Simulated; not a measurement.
**Ca: single points about a listed cell**

How do energy, forces, pressure and gap of Ca change under random distortions, further strains and shifts, swapped elements, distortions that keep the symmetry, other functionals? Each case is one self-consistent run.

Program: an electronic-structure code. Level of theory: DFT PBEsol, scalar-relativistic, plane waves, PAW. These are calculated values, not measurements.

## 1. The structure to begin with

Symmetry: Pm-3m, No. 221, cubic system. The conventional cell has a = 3.489 Å, b = 3.489 Å, c = 3.489 Å, α = 90.00°, β = 90.00°, γ = 90.00°. Ca (site symmetry m-3m) has 6 Ca at 3.49 Å as nearest neighbours.

Structure file:

```xyz
1
Lattice="3.4887 0.0000 0.0000 0.0000 3.4887 0.0000 0.0000 0.0000 3.4887" Properties=species:S:1:pos:R:3 pbc="T T T"
Ca    0.0000    0.0000    0.0000
```

The structure comes from the Materials Project (structure only).

## 2. A distortion of lower symmetry

Against the listed cell: strain xx, yy, zz, yz, xz, xy = -3.5, -3.5, -2.0, +0.0, +0.0, +0.0 %.

Contents of input.yaml:

```yaml
crystal:
  lattice:
    - [3.3667278009, 0.0, 0.0]
    - [0.0, 3.3667278009, 0.0]
    - [0.0, 0.0, 3.419057646]
  atoms:
    - { symbol: Ca, position: [0.0, 0.0, 0.0] }
basis:
  ecutwfc: 420
kpoints:
  mp_grid: { grid: [12, 12, 12] }
hamiltonian:
  xc: pbesol
scf:
  occupations: { method: gaussian, width: 0.1 }
output:
  forces: true
  stress: true
  eigenvalues: true
```

Started as:

```sh
$ dft run input.yaml --threads 1 --pin off --max-ram 1331MiB --backend cpu --events-out ev --progress --plain --runs-dir out
```

Standard output, shortened:

```text
Warning: RAYON_NUM_THREADS=1 ignored (pool sized by the plan → 1); use --threads N
[...]
Pseudopotentials: kind: paw
Pseudopotential: Ca, paw, valence charge 10, recommended cutoff 420 eV (normal), Ca.paw
Functional definition: PBEsol
[...]
Crystal: 1 atoms, lattice volume = 38.755 Å³
Basis set: ecut = 420 eV, 747 PW (Γ), exchange–correlation on 48×48×48 points (8 copies of the dense FFT grid, shifted against one another)
Bands: 9, of which v1, the nominal top of the filled ones, is band 5 counted from 1 (4 counted from 0)
Symmetry: 16 space group operations
Space group: P4/mmm (ITA 123), of the structure as read, at distance tolerance 3.4e-5 Å
k-points: 196 of 1728
[...]
SCF iter   1: F=—  HF=-1793.336525 eV  |F-HF|=—  |Δ(HF+E_count)|=         —  Δρ=2.23e-3  dr2=1.89e-3  ethr=1.77e-3  ⟨swp⟩=5.9  Hψ=14184  notcnv=0
[...]
SCF iter   6: F=-1793.335964 eV  HF=-1793.335964 eV  |F-HF|=2.92e-10  |Δ(HF+E_count)|=   2.83e-9  Δρ=9.27e-7  dr2=4.97e-10  ethr=9.13e-11  ⟨swp⟩=1.1  Hψ=5415  notcnv=0
[...]
SCF converged after 6 iterations
Free energy (F): -1793.335964 eV
[...]
E sigma→0 (E₀):  -1793.334267 eV
Entropy (-TS):   -0.003394 eV (-3.394 meV/atom)
Fermi energy:    5.377692 eV
[...]
--- Forces (eV/Å), atoms counted from 1 ---
  atom   1  Ca    -0.00000000    -0.00000000    -0.00000000
[...]
--- Stress (GPa, compression-positive) ---
        1.125845      -0.000000      -0.000000
       -0.000000       1.125845      -0.000000
       -0.000000      -0.000000       0.019291
  P = ⅓ Tr σ = 0.7570 GPa (7.570 kbar)
--- Band table (eV; the first three rows and the last of 196) ---
  k-point 0: bands = ["-36.4583", "-17.4009", "-17.3862", "-17.3862", "1.3748", "6.1710", "6.1726", "9.8358", "9.8358"]
[...]
```

Run time: 5.8 s. Hardware: 1 thread of an x86-64 CPU, shared host; peak memory 0.36 GiB.

## 3. A change within the space group

Against the listed cell: strain xx, yy, zz, yz, xz, xy = +0.0, +0.0, +0.0, +0.0, +0.0, +0.0 %.

input.yaml, as its differences from that of step 2:

```diff
@@ -2,5 +2,5 @@
   lattice:
-    - [3.3667278009, 0.0, 0.0]
-    - [0.0, 3.3667278009, 0.0]
-    - [0.0, 0.0, 3.419057646]
+    - [3.4890400922, 0.0, 0.0]
+    - [0.0, 3.4890400922, 0.0]
+    - [0.0, 0.0, 3.4890400922]
   atoms:
```

Started as:

```sh
$ dft run input.yaml --threads 1 --pin off --max-ram 1331MiB --backend cpu --events-out ev --progress --plain --runs-dir out
```

Standard output, shortened:

```text
Warning: RAYON_NUM_THREADS=1 ignored (pool sized by the plan → 1); use --threads N
[...]
Pseudopotentials: kind: paw
Pseudopotential: Ca, paw, valence charge 10, recommended cutoff 420 eV (normal), Ca.paw
Functional definition: PBEsol
[...]
Crystal: 1 atoms, lattice volume = 42.473 Å³
Basis set: ecut = 420 eV, 799 PW (Γ), exchange–correlation on 48×48×48 points (8 copies of the dense FFT grid, shifted against one another)
Bands: 9, of which v1, the nominal top of the filled ones, is band 5 counted from 1 (4 counted from 0)
Symmetry: 48 space group operations
Space group: Pm-3m (ITA 221), of the structure as read, at distance tolerance 3.5e-5 Å
k-points: 84 of 1728
[...]
SCF iter   1: F=—  HF=-1793.341699 eV  |F-HF|=—  |Δ(HF+E_count)|=         —  Δρ=2.66e-3  dr2=4.01e-3  ethr=1.77e-3  ⟨swp⟩=5.7  Hψ=6090  notcnv=0
[...]
SCF iter   6: F=-1793.340650 eV  HF=-1793.340650 eV  |F-HF|=0.00e0  |Δ(HF+E_count)|=  5.18e-10  Δρ=1.67e-7  dr2=4.23e-12  ethr=6.24e-12  ⟨swp⟩=1.2  Hψ=2344  notcnv=0
[...]
SCF converged after 6 iterations
Free energy (F): -1793.340650 eV
[...]
E sigma→0 (E₀):  -1793.338065 eV
Entropy (-TS):   -0.005170 eV (-5.170 meV/atom)
Fermi energy:    4.754866 eV
[...]
--- Forces (eV/Å), atoms counted from 1 ---
  atom   1  Ca    -0.00000000    -0.00000000    -0.00000000
[...]
--- Stress (GPa, compression-positive) ---
       -0.385096      -0.000000       0.000000
       -0.000000      -0.385096       0.000000
        0.000000       0.000000      -0.385096
  P = ⅓ Tr σ = -0.3851 GPa (-3.851 kbar)
--- Band table (eV; the first three rows and the last of 84) ---
  k-point 0: bands = ["-37.2720", "-18.2331", "-18.2331", "-18.2331", "0.8587", "5.5453", "5.5453", "8.8860", "8.8860"]
[...]
```

Wall time 3.1 s (1 thread of an x86-64 CPU, shared host); peak memory 0.31 GiB.

## 4. A distortion that keeps the symmetry

The change: strain xx, yy, zz, yz, xz, xy = -2.1, -2.1, -2.1, +0.0, +0.0, +0.0 %.

input.yaml, as its differences from that of step 3:

```diff
@@ -2,5 +2,5 @@
   lattice:
-    - [3.4890400922, 0.0, 0.0]
-    - [0.0, 3.4890400922, 0.0]
-    - [0.0, 0.0, 3.4890400922]
+    - [3.4137200018, 0.0, 0.0]
+    - [0.0, 3.4137200018, 0.0]
+    - [0.0, 0.0, 3.4137200018]
   atoms:
```

Started as:

```sh
$ dft run input.yaml --threads 1 --pin off --max-ram 1331MiB --backend cpu --events-out ev --progress --plain --runs-dir out
```

Standard output, shortened:

```text
Warning: RAYON_NUM_THREADS=1 ignored (pool sized by the plan → 1); use --threads N
[...]
Pseudopotentials: kind: paw
Pseudopotential: Ca, paw, valence charge 10, recommended cutoff 420 eV (normal), Ca.paw
Functional definition: PBEsol
[...]
Crystal: 1 atoms, lattice volume = 39.782 Å³
Basis set: ecut = 420 eV, 751 PW (Γ), exchange–correlation on 48×48×48 points (8 copies of the dense FFT grid, shifted against one another)
Bands: 9, of which v1, the nominal top of the filled ones, is band 5 counted from 1 (4 counted from 0)
Symmetry: 48 space group operations
Space group: Pm-3m (ITA 221), of the structure as read, at distance tolerance 3.4e-5 Å
k-points: 84 of 1728
[...]
SCF iter   1: F=—  HF=-1793.341576 eV  |F-HF|=—  |Δ(HF+E_count)|=         —  Δρ=2.34e-3  dr2=2.37e-3  ethr=1.77e-3  ⟨swp⟩=5.7  Hψ=6055  notcnv=0
[...]
SCF iter   6: F=-1793.340986 eV  HF=-1793.340986 eV  |F-HF|=1.36e-12  |Δ(HF+E_count)|=   1.32e-9  Δρ=1.69e-7  dr2=5.95e-12  ethr=1.32e-11  ⟨swp⟩=1.7  Hψ=2125  notcnv=0
[...]
SCF converged after 6 iterations
Free energy (F): -1793.340986 eV
[...]
E sigma→0 (E₀):  -1793.339177 eV
Entropy (-TS):   -0.003617 eV (-3.617 meV/atom)
Fermi energy:    5.197166 eV
[...]
--- Forces (eV/Å), atoms counted from 1 ---
  atom   1  Ca     0.00000000     0.00000000    -0.00000000
[...]
--- Stress (GPa, compression-positive) ---
        0.388019       0.000000       0.000000
        0.000000       0.388019       0.000000
       -0.000000       0.000000       0.388019
  P = ⅓ Tr σ = 0.3880 GPa (3.880 kbar)
--- Band table (eV; the first three rows and the last of 84) ---
  k-point 0: bands = ["-36.6933", "-17.6356", "-17.6356", "-17.6356", "1.2213", "5.9904", "5.9904", "9.5709", "9.5709"]
[...]
```

It took 3.1 s on 1 thread of an x86-64 CPU, shared host; peak memory 0.31 GiB.

## 5. A change within a subgroup

The change: strain xx, yy, zz, yz, xz, xy = +3.9, +3.9, +3.9, +6.0, -6.0, +6.0 %.

input.yaml, as its differences from that of step 4:

```diff
@@ -2,5 +2,5 @@
   lattice:
-    - [3.4137200018, 0.0, 0.0]
-    - [0.0, 3.4137200018, 0.0]
-    - [0.0, 0.0, 3.4137200018]
+    - [3.6241557522, 0.2093193804, -0.2093193804]
+    - [0.2093193804, 3.6241557522, 0.2093193804]
+    - [-0.2093193804, 0.2093193804, 3.6241557522]
   atoms:
@@ -19 +19,2 @@
   eigenvalues: true
+  populations: true
```

Started as:

```sh
$ dft run input.yaml --threads 1 --pin off --max-ram 1331MiB --backend cpu --events-out ev --progress --plain --runs-dir out
```

Standard output, shortened:

```text
Warning: RAYON_NUM_THREADS=1 ignored (pool sized by the plan → 1); use --threads N
[...]
Pseudopotentials: kind: paw
Pseudopotential: Ca, paw, valence charge 10, recommended cutoff 420 eV (normal), Ca.paw
Functional definition: PBEsol
[...]
Crystal: 1 atoms, lattice volume = 47.107 Å³
Basis set: ecut = 420 eV, 889 PW (Γ), exchange–correlation on 50×50×50 points (8 copies of the dense FFT grid, shifted against one another)
Bands: 9, of which v1, the nominal top of the filled ones, is band 5 counted from 1 (4 counted from 0)
Symmetry: 12 space group operations
Space group: R-3m (ITA 166), of the structure as read, at distance tolerance 3.6e-5 Å
k-points: 189 of 1728
[...]
SCF iter   1: F=—  HF=-1793.364968 eV  |F-HF|=—  |Δ(HF+E_count)|=         —  Δρ=2.85e-3  dr2=5.86e-3  ethr=1.77e-3  ⟨swp⟩=5.6  Hψ=13660  notcnv=0
[...]
the search or the solves at the SCF's close seem to have found levels that the self-consistency loop had missed (the run counts 1). By its estimate they hold under 1e-12 electrons; where the run keeps them, the occupations were computed again with them
[...]
SCF converged after 6 iterations
Free energy (F): -1793.363553 eV
[...]
E sigma→0 (E₀):  -1793.360398 eV
Entropy (-TS):   -0.006311 eV (-6.311 meV/atom)
Fermi energy:    4.074100 eV
[...]
--- Forces (eV/Å), atoms counted from 1 ---
  atom   1  Ca    -0.00000000     0.00000000     0.00000000
[...]
--- Stress (GPa, compression-positive) ---
       -1.318319       0.869036      -0.869036
        0.869036      -1.318319       0.869036
       -0.869036       0.869036      -1.318319
  P = ⅓ Tr σ = -1.3183 GPa (-13.183 kbar)
--- Band table (eV; the first three rows and the last of 189) ---
  k-point 0: bands = ["-38.1239", "-19.1085", "-19.1085", "-19.1061", "0.3388", "5.0129", "5.0129", "7.6879", "7.8089"]
[...]
--- Löwdin populations: 1 site ---
  site symbol       q [e]
     0     Ca      9.3415
  spilling = 0.065853 (of n_electrons = 10.000000)
```

Wall time 9.4 s (1 thread of an x86-64 CPU, shared host); peak memory 0.36 GiB.

Per atom:

```
atom  Löwdin electrons
 Ca1              9.34
```

The Löwdin counts miss 0.66 of the 10 electrons, which the atomic orbitals do not span, so they are no charges.

## 6. Random moves and strain, cell strained

The change: strain xx, yy, zz, yz, xz, xy = +4.6, +2.0, +5.3, -1.8, +2.0, -1.2 %.

Contents of input.yaml:

```yaml
crystal:
  lattice:
    - [3.6485763466, -0.0406079598, 0.0697731268]
    - [-0.0406079598, 3.5574177565, -0.064086617]
    - [0.0697731268, -0.064086617, 3.6747761557]
  atoms:
    - { symbol: Ca, position: [0.0, 0.0, 0.0] }
basis:
  ecutwfc: 420
kpoints:
  mp_grid: { grid: [10, 10, 10] }
hamiltonian:
  xc: pbesol
scf:
  occupations: { method: gaussian, width: 0.1 }
output:
  forces: true
  stress: true
  eigenvalues: true
```

Started as:

```sh
$ dft run input.yaml --threads 1 --pin off --max-ram 1331MiB --backend cpu --events-out ev --progress --plain --runs-dir out
```

Standard output, shortened:

```text
Warning: RAYON_NUM_THREADS=1 ignored (pool sized by the plan → 1); use --threads N
[...]
Pseudopotentials: kind: paw
Pseudopotential: Ca, paw, valence charge 10, recommended cutoff 420 eV (normal), Ca.paw
Functional definition: PBEsol
[...]
Crystal: 1 atoms, lattice volume = 47.659 Å³
Basis set: ecut = 420 eV, 929 PW (Γ), exchange–correlation on 50×48×50 points (8 copies of the dense FFT grid, shifted against one another)
Bands: 9, of which v1, the nominal top of the filled ones, is band 5 counted from 1 (4 counted from 0)
Symmetry: 2 space group operations
Space group: P-1 (ITA 2), of the structure as read, at distance tolerance 3.6e-5 Å
k-points: 504 of 1000
[...]
SCF iter   1: F=—  HF=-1793.314835 eV  |F-HF|=—  |Δ(HF+E_count)|=         —  Δρ=3.10e-3  dr2=6.67e-3  ethr=1.77e-3  ⟨swp⟩=5.6  Hψ=36589  notcnv=0
[...]
SCF iter   6: F=-1793.313463 eV  HF=-1793.313463 eV  |F-HF|=1.33e-10  |Δ(HF+E_count)|=   2.48e-8  Δρ=8.34e-7  dr2=2.50e-10  ethr=5.84e-10  ⟨swp⟩=2.3  Hψ=16707  notcnv=0
[...]
SCF converged after 6 iterations
Free energy (F): -1793.313463 eV
[...]
E sigma→0 (E₀):  -1793.310687 eV
Entropy (-TS):   -0.005553 eV (-5.553 meV/atom)
Fermi energy:    4.005880 eV
[...]
--- Forces (eV/Å), atoms counted from 1 ---
  atom   1  Ca     0.00000000     0.00000000     0.00000000
[...]
--- Stress (GPa, compression-positive) ---
       -1.619484      -0.179891       0.263595
       -0.179891      -0.516892      -0.266764
        0.263595      -0.266764      -1.839273
  P = ⅓ Tr σ = -1.3252 GPa (-13.252 kbar)
--- Band table (eV; the first three rows and the last of 504) ---
  k-point 0: bands = ["-38.2337", "-19.2257", "-19.2213", "-19.2029", "0.2891", "4.8129", "4.8238", "7.6979", "7.7738"]
[...]
```

Run time: 20 s. Hardware: 1 thread of an x86-64 CPU, shared host; peak memory 0.5 GiB.

(Continued in part 2 of 2.)
